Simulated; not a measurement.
# ClH₅NSi₂ radical: a spread of methods and bases

Aim: run ClH₅NSi₂ radical under a spread of inputs, and see what each costs and gives.

Program: an electronic-structure code, Gaussian basis. Level of theory: the settings change from run to run. These are calculated values, not measurements.

**1. The geometry**

An earlier PBE0-D4 in a triple-zeta def2 set relaxation fixed the geometry.

9 atoms, charge 0, spin multiplicity 2.

Atoms are counted from 1 here; the program's logs count them from 0.

Bond lengths: N1–Si2 1.719 Å, N1–H5 1.008 Å, N1–H6 1.008 Å, Si2–Si3 2.355 Å, Si2–Cl4 2.075 Å, Si3–H7 1.489 Å, Si3–H8 1.486 Å, Si3–H9 1.490 Å. Angles: Si2–N1–H5 120.3°, Si2–N1–H6 120.2°, H5–N1–H6 111.9°, N1–Si2–Si3 110.1°, N1–Si2–Cl4 104.8°, Si3–Si2–Cl4 109.6°, Si2–Si3–H7 113.2°, Si2–Si3–H8 108.5°, Si2–Si3–H9 107.6°, H7–Si3–H8 109.6°, H7–Si3–H9 109.0°, H8–Si3–H9 108.8°.

Geometry (Å):

```xyz
9
ClH5NSi2
N    -0.9422    1.3925    0.6608
Si   -0.3469   -0.1951    0.9446
Si    0.5931   -1.0706   -1.0294
Cl    1.1349    0.0416    2.3777
H    -0.9726    2.0667    1.4102
H    -1.6761    1.5464   -0.0132
H     1.7549   -0.2825   -1.5250
H     1.0139   -2.4717   -0.7705
H    -0.4704   -1.0737   -2.0723
```

**2. B3LYP5/def2-mTZVP**

This run has atoms shaken by 0.08 Å, a grid of angular degree 47.

File in.yaml:

```yaml
crystal:
  periodic: [false, false, false]
  atoms:
    - {symbol: N, position_ang: [-0.966144, 1.432546, 0.787104]}
    - {symbol: Si, position_ang: [-0.418044, -0.176814, 0.937671]}
    - {symbol: Si, position_ang: [0.597897, -1.050797, -1.023540]}
    - {symbol: Cl, position_ang: [1.228165, 0.129460, 2.249344]}
    - {symbol: H, position_ang: [-0.925118, 1.914753, 1.442967]}
    - {symbol: H, position_ang: [-1.571444, 1.520052, -0.051081]}
    - {symbol: H, position_ang: [1.678480, -0.182520, -1.490646]}
    - {symbol: H, position_ang: [0.904844, -2.436551, -0.766772]}
    - {symbol: H, position_ang: [-0.408974, -1.029499, -2.150199]}
basis:
  gaussian: {orbitals: def2-mTZVP, final_grid: {core_spheres: 20, valence_spheres: 16, degree: 47}}
magnetization: {spin_polarized: true, initial_magnetization: 1}
hamiltonian: {xc: {name: B3LYP5}}
```

Started as:

```console
dft run in.yaml --threads 4 --pin off --events-out ev --progress --plain --max-ram 10444MiB
```

Log:

```text
Functional definition: B3LYP5
  name "B3LYP5"
  cite "Stephens, Devlin, Chabalowski & Frisch, J. Phys. Chem. 98, 11623 (1994) doi:10.1021/j100096a001"
  cite "Becke, Phys. Rev. A 38, 3098 (1988) doi:10.1103/PhysRevA.38.3098"
  cite "Lee, Yang & Parr, Phys. Rev. B 37, 785 (1988) doi:10.1103/PhysRevB.37.785"
  cite "Vosko, Wilk & Nusair, Can. J. Phys. 58, 1200 (1980) doi:10.1139/p80-159"
  parameter a0 = 0.2
  parameter ax = 0.72
  parameter ac = 0.81
  exchange = (1 - a0 - ax)*slater_x + ax*b88_x + a0*exact_x
  correlation = (1 - ac)*vwn5_c + ac*lyp_c
885 factors; integrals over basis functions are off by at most 9.8e-4 eV
mean field evaluation 1: about -29835.7407 eV, gradient 5.0e1 eV
mean field evaluation 2: about -29806.5570 eV, gradient 8.3e1 eV
mean field evaluation 4: about -29844.9254 eV, gradient 4.5e0 eV
mean field evaluation 8: about -29845.0224 eV, gradient 9.8e-2 eV
mean field evaluation 16: about -29845.0225 eV, gradient 1.2e-4 eV
mean field -29845.02252770 eV, -1096.7843482102 hartree, gradient 1.6e-5 eV, S^2 0.752674; 0 other end points of the search recorded, 0 dependent functions left out
reference -29845.02280548 eV, -1096.7843584185 hartree; 29, 28 occupied and 71, 72 virtual orbitals, 885 factors
Total energy: -29845.02280548 eV, -1096.7843584185 hartree
```

It took 1.4 s on 4 threads of Intel Xeon 6975P-C, shared host.

⟨S²⟩ 0.753.

**3. r2SCANh/def2-mTZVP**

Set apart from the defaults: multiplicity 4, restricted open-shell orbitals.

File in.yaml:

```yaml
crystal:
  periodic: [false, false, false]
  atoms:
    - {symbol: N, position_ang: [-0.942202, 1.392529, 0.660835]}
    - {symbol: Si, position_ang: [-0.346916, -0.195119, 0.944602]}
    - {symbol: Si, position_ang: [0.593094, -1.070551, -1.029418]}
    - {symbol: Cl, position_ang: [1.134880, 0.041608, 2.377659]}
    - {symbol: H, position_ang: [-0.972607, 2.066667, 1.410200]}
    - {symbol: H, position_ang: [-1.676124, 1.546358, -0.013191]}
    - {symbol: H, position_ang: [1.754944, -0.282491, -1.524999]}
    - {symbol: H, position_ang: [1.013880, -2.471714, -0.770469]}
    - {symbol: H, position_ang: [-0.470448, -1.073687, -2.072320]}
basis:
  gaussian: {orbitals: def2-mTZVP}
magnetization: {spin_polarized: false, initial_magnetization: 3}
hamiltonian: {xc: {name: r2SCANh}}
output: {forces: true}
```

Same command.

Log (excerpt; [...] marks lines left out):

```text
Functional definition: r2SCANh
  name "r2SCANh"
  cite "Bursch, Neugebauer, Ehlert & Grimme, J. Chem. Phys. 156, 134105 (2022) doi:10.1063/5.0086040"
  cite "Furness, Kaplan, Ning, Perdew & Sun, J. Phys. Chem. Lett. 11, 8208 (2020) doi:10.1021/acs.jpclett.0c02405"
  cite "Furness, Kaplan, Ning, Perdew & Sun, J. Phys. Chem. Lett. 11, 9248 (2020) doi:10.1021/acs.jpclett.0c03077"
  parent r2scan
[...]
885 factors; integrals over basis functions are off by at most 1.0e-3 eV
[...]
mean field -29841.52420792 eV, -1096.6557873293 hartree, gradient 4.8e-6 eV, S^2 3.750000; 9 other end points of the search recorded, 0 dependent functions left out
[...]
reference -29841.52422324 eV, -1096.6557878926 hartree; 30, 27 occupied and 70, 73 virtual orbitals, 885 factors
Total energy: -29841.52422324 eV, -1096.6557878926 hartree
Atom 0 at    -0.942202     1.392529     0.660835 Å, force    -0.302123     0.216112     0.180884 eV/Å
Atom 1 at    -0.346916    -0.195119     0.944602 Å, force    -1.868705    -1.586037    -1.181248 eV/Å
Atom 2 at     0.593094    -1.070551    -1.029418 Å, force     0.494917     0.440255    -0.234271 eV/Å
Atom 3 at     1.134880     0.041608     2.377659 Å, force     1.404976     0.809916     1.490160 eV/Å
Atom 4 at    -0.972607     2.066667     1.410200 Å, force     0.459990     0.616487     0.144449 eV/Å
Atom 5 at    -1.676124     1.546358    -0.013191 Å, force     0.102204    -0.147862     0.024863 eV/Å
Atom 6 at     1.754944    -0.282491    -1.524999 Å, force    -0.054690     0.059760    -0.044163 eV/Å
Atom 7 at     1.013880    -2.471714    -0.770469 Å, force    -0.173933    -0.254923     0.100915 eV/Å
Atom 8 at    -0.470448    -1.073687    -2.072320 Å, force    -0.062635    -0.153708    -0.481590 eV/Å
Dipole moment:    -0.336026     0.325038    -0.225154 e Å
```

Wall time 9.5 s (4 threads of Intel Xeon 6975P-C, shared host).

Largest force 2.721 eV/Å, dipole 2.49 D.

**4. r2SCAN0/STO-3G**

Options: restricted open-shell orbitals, coordinates scaled by 1.05, density fitting with def2-universal-jkfit, D3(BJ) dispersion.

File in.yaml:

```yaml
crystal:
  periodic: [false, false, false]
  atoms:
    - {symbol: N, position_ang: [-0.989312, 1.462156, 0.693877]}
    - {symbol: Si, position_ang: [-0.364262, -0.204875, 0.991832]}
    - {symbol: Si, position_ang: [0.622749, -1.124078, -1.080889]}
    - {symbol: Cl, position_ang: [1.191624, 0.043688, 2.496542]}
    - {symbol: H, position_ang: [-1.021238, 2.170000, 1.480710]}
    - {symbol: H, position_ang: [-1.759930, 1.623676, -0.013851]}
    - {symbol: H, position_ang: [1.842691, -0.296616, -1.601249]}
    - {symbol: H, position_ang: [1.064574, -2.595300, -0.808992]}
    - {symbol: H, position_ang: [-0.493970, -1.127371, -2.175936]}
basis:
  gaussian: {orbitals: STO-3G, fitting: {mean_field: def2-universal-jkfit}}
magnetization: {spin_polarized: false, initial_magnetization: 1}
hamiltonian: {xc: {name: r2SCAN0}, dispersion: d3bj}
```

Launched as before.

Log (excerpt; [...] marks lines left out):

```text
Warning: the engine holds no damping parameters fitted to this dispersion correction and functional, so the run takes those fitted to r2scan0 beside the three-body term, which d3bj leaves out (hamiltonian.dispersion, under Limitations)
Functional definition: r2SCAN0
  name "r2SCAN0"
  cite "Bursch, Neugebauer, Ehlert & Grimme, J. Chem. Phys. 156, 134105 (2022) doi:10.1063/5.0086040"
  cite "Furness, Kaplan, Ning, Perdew & Sun, J. Phys. Chem. Lett. 11, 8208 (2020) doi:10.1021/acs.jpclett.0c02405"
  cite "Furness, Kaplan, Ning, Perdew & Sun, J. Phys. Chem. Lett. 11, 9248 (2020) doi:10.1021/acs.jpclett.0c03077"
  parent r2scan
[...]
551 factors; integrals over basis functions are off by at most 9.1e-3 eV
[...]
mean field -29508.88849546 eV, -1084.4316503651 hartree, gradient 1.6e-5 eV, S^2 0.750000; 0 other end points of the search recorded, 0 dependent functions left out
reference -29508.88850127 eV, -1084.4316505785 hartree; 29, 28 occupied and 8, 9 virtual orbitals, 551 factors
Total energy: -29508.96901260 eV, -1084.4346093153 hartree
```

Run time: 0.75 s. Hardware: 4 threads of Intel Xeon 6975P-C, shared host.

**5. revPBE/cc-pVTZ-DK**

Options: atoms shaken by 0.15 Å, D3(BJ) dispersion, high accuracy.

File in.yaml:

```yaml
crystal:
  periodic: [false, false, false]
  atoms:
    - {symbol: N, position_ang: [-0.799657, 1.176025, 0.860083]}
    - {symbol: Si, position_ang: [-0.327873, -0.437201, 0.994887]}
    - {symbol: Si, position_ang: [0.236188, -0.768588, -0.947524]}
    - {symbol: Cl, position_ang: [1.049598, -0.117855, 2.313502]}
    - {symbol: H, position_ang: [-0.919777, 2.195438, 1.544442]}
    - {symbol: H, position_ang: [-1.908500, 1.607467, -0.154731]}
    - {symbol: H, position_ang: [1.788049, -0.182542, -1.573529]}
    - {symbol: H, position_ang: [1.279256, -2.490853, -0.709814]}
    - {symbol: H, position_ang: [-0.449049, -1.170776, -1.987623]}
basis:
  gaussian: {orbitals: cc-pVTZ-DK}
magnetization: {spin_polarized: true, initial_magnetization: 1}
hamiltonian: {xc: {name: revPBE}, dispersion: d3bj}
accuracy: high
output: {forces: true}
```

The command is unchanged.

Log (excerpt; [...] marks lines left out):

```text
Functional definition: revPBE
  name "revPBE"
  cite "Zhang & Yang, Phys. Rev. Lett. 80, 890 (1998) doi:10.1103/PhysRevLett.80.890"
  cite "Perdew, Burke & Ernzerhof, Phys. Rev. Lett. 77, 3865 (1996) doi:10.1103/PhysRevLett.77.3865"
[...]
3573 factors; integrals over basis functions are off by at most 4.3e-9 eV
[...]
mean field -29912.14261728 eV, -1099.2509660066 hartree, gradient 3.9e-8 eV, S^2 0.754972; 1 other end points of the search recorded, 0 dependent functions left out
[...]
reference -29912.14262237 eV, -1099.2509661937 hartree; 29, 28 occupied and 173, 174 virtual orbitals, 3573 factors
Total energy: -29912.85984224 eV, -1099.2773235376 hartree
Relativity: scalar
Atom 0 at    -0.799657     1.176025     0.860083 Å, force    -4.931386     7.964849    -1.179617 eV/Å
Atom 1 at    -0.327873    -0.437201     0.994887 Å, force    -3.632673    -0.782566     2.454916 eV/Å
Atom 2 at     0.236188    -0.768588    -0.947524 Å, force     8.446691    -1.859719    -1.689872 eV/Å
Atom 3 at     1.049598    -0.117855     2.313502 Å, force     2.906258     0.010093     2.511330 eV/Å
Atom 4 at    -0.919777     2.195438     1.544442 Å, force     0.588609    -4.253405    -2.132233 eV/Å
Atom 5 at    -1.908500     1.607467    -0.154731 Å, force     3.312332    -1.688539     2.946802 eV/Å
Atom 6 at     1.788049    -0.182542    -1.573529 Å, force    -2.116579    -0.213281     0.788502 eV/Å
Atom 7 at     1.279256    -2.490853    -0.709814 Å, force    -1.586663     2.061714    -0.074899 eV/Å
Atom 8 at    -0.449049    -1.170776    -1.987623 Å, force    -2.986590    -1.239145    -3.624930 eV/Å
Dipole moment:    -0.528834     0.554046     0.072410 e Å
```

Wall time 8 s (4 threads of Intel Xeon 6975P-C, shared host); peak memory 1.1 GiB.

Largest force 9.442 eV/Å, dipole 3.70 D, ⟨S²⟩ 0.755.

**6. LC-wPBE/6-31G**

This run has multiplicity 4, high accuracy, the search for lower states set to light.

File in.yaml:

```yaml
crystal:
  periodic: [false, false, false]
  atoms:
    - {symbol: N, position_ang: [-0.942202, 1.392529, 0.660835]}
    - {symbol: Si, position_ang: [-0.346916, -0.195119, 0.944602]}
    - {symbol: Si, position_ang: [0.593094, -1.070551, -1.029418]}
    - {symbol: Cl, position_ang: [1.134880, 0.041608, 2.377659]}
    - {symbol: H, position_ang: [-0.972607, 2.066667, 1.410200]}
    - {symbol: H, position_ang: [-1.676124, 1.546358, -0.013191]}
    - {symbol: H, position_ang: [1.754944, -0.282491, -1.524999]}
    - {symbol: H, position_ang: [1.013880, -2.471714, -0.770469]}
    - {symbol: H, position_ang: [-0.470448, -1.073687, -2.072320]}
basis:
  gaussian: {orbitals: 6-31G}
magnetization: {spin_polarized: true, initial_magnetization: 3}
hamiltonian: {xc: {name: LC-wPBE}}
accuracy: high
scf: {lower_state_search: light}
```

Same command.

Log (excerpt; [...] marks lines left out):

```text
Functional definition: LC-wPBE
  name "LC-wPBE"
  cite "Vydrov & Scuseria, J. Chem. Phys. 125, 234109 (2006) doi:10.1063/1.2409292"
  cite "Heyd & Scuseria, J. Chem. Phys. 120, 7274 (2004) doi:10.1063/1.1668634"
  cite "Ernzerhof & Perdew, J. Chem. Phys. 109, 3313 (1998) doi:10.1063/1.476928"
  cite "Perdew, Burke & Ernzerhof, Phys. Rev. Lett. 77, 3865 (1996) doi:10.1103/PhysRevLett.77.3865"
  parent pbe
[...]
1433 factors; integrals over basis functions are off by at most 3.6e-9 eV
517 factors; integrals over basis functions are off by at most 2.7e-9 eV
[...]
mean field -29829.30754641 eV, -1096.2068332996 hartree, gradient 6.9e-8 eV, S^2 3.756082; 6 other end points of the search recorded, 0 dependent functions left out
reference -29829.30754641 eV, -1096.2068332996 hartree; 30, 27 occupied and 28, 31 virtual orbitals, 1433 factors
Total energy: -29829.30754641 eV, -1096.2068332996 hartree
```

Run time: 3 s. Hardware: 4 threads of Intel Xeon 6975P-C, shared host.

⟨S²⟩ 3.756.

[end of part 1 of 2]
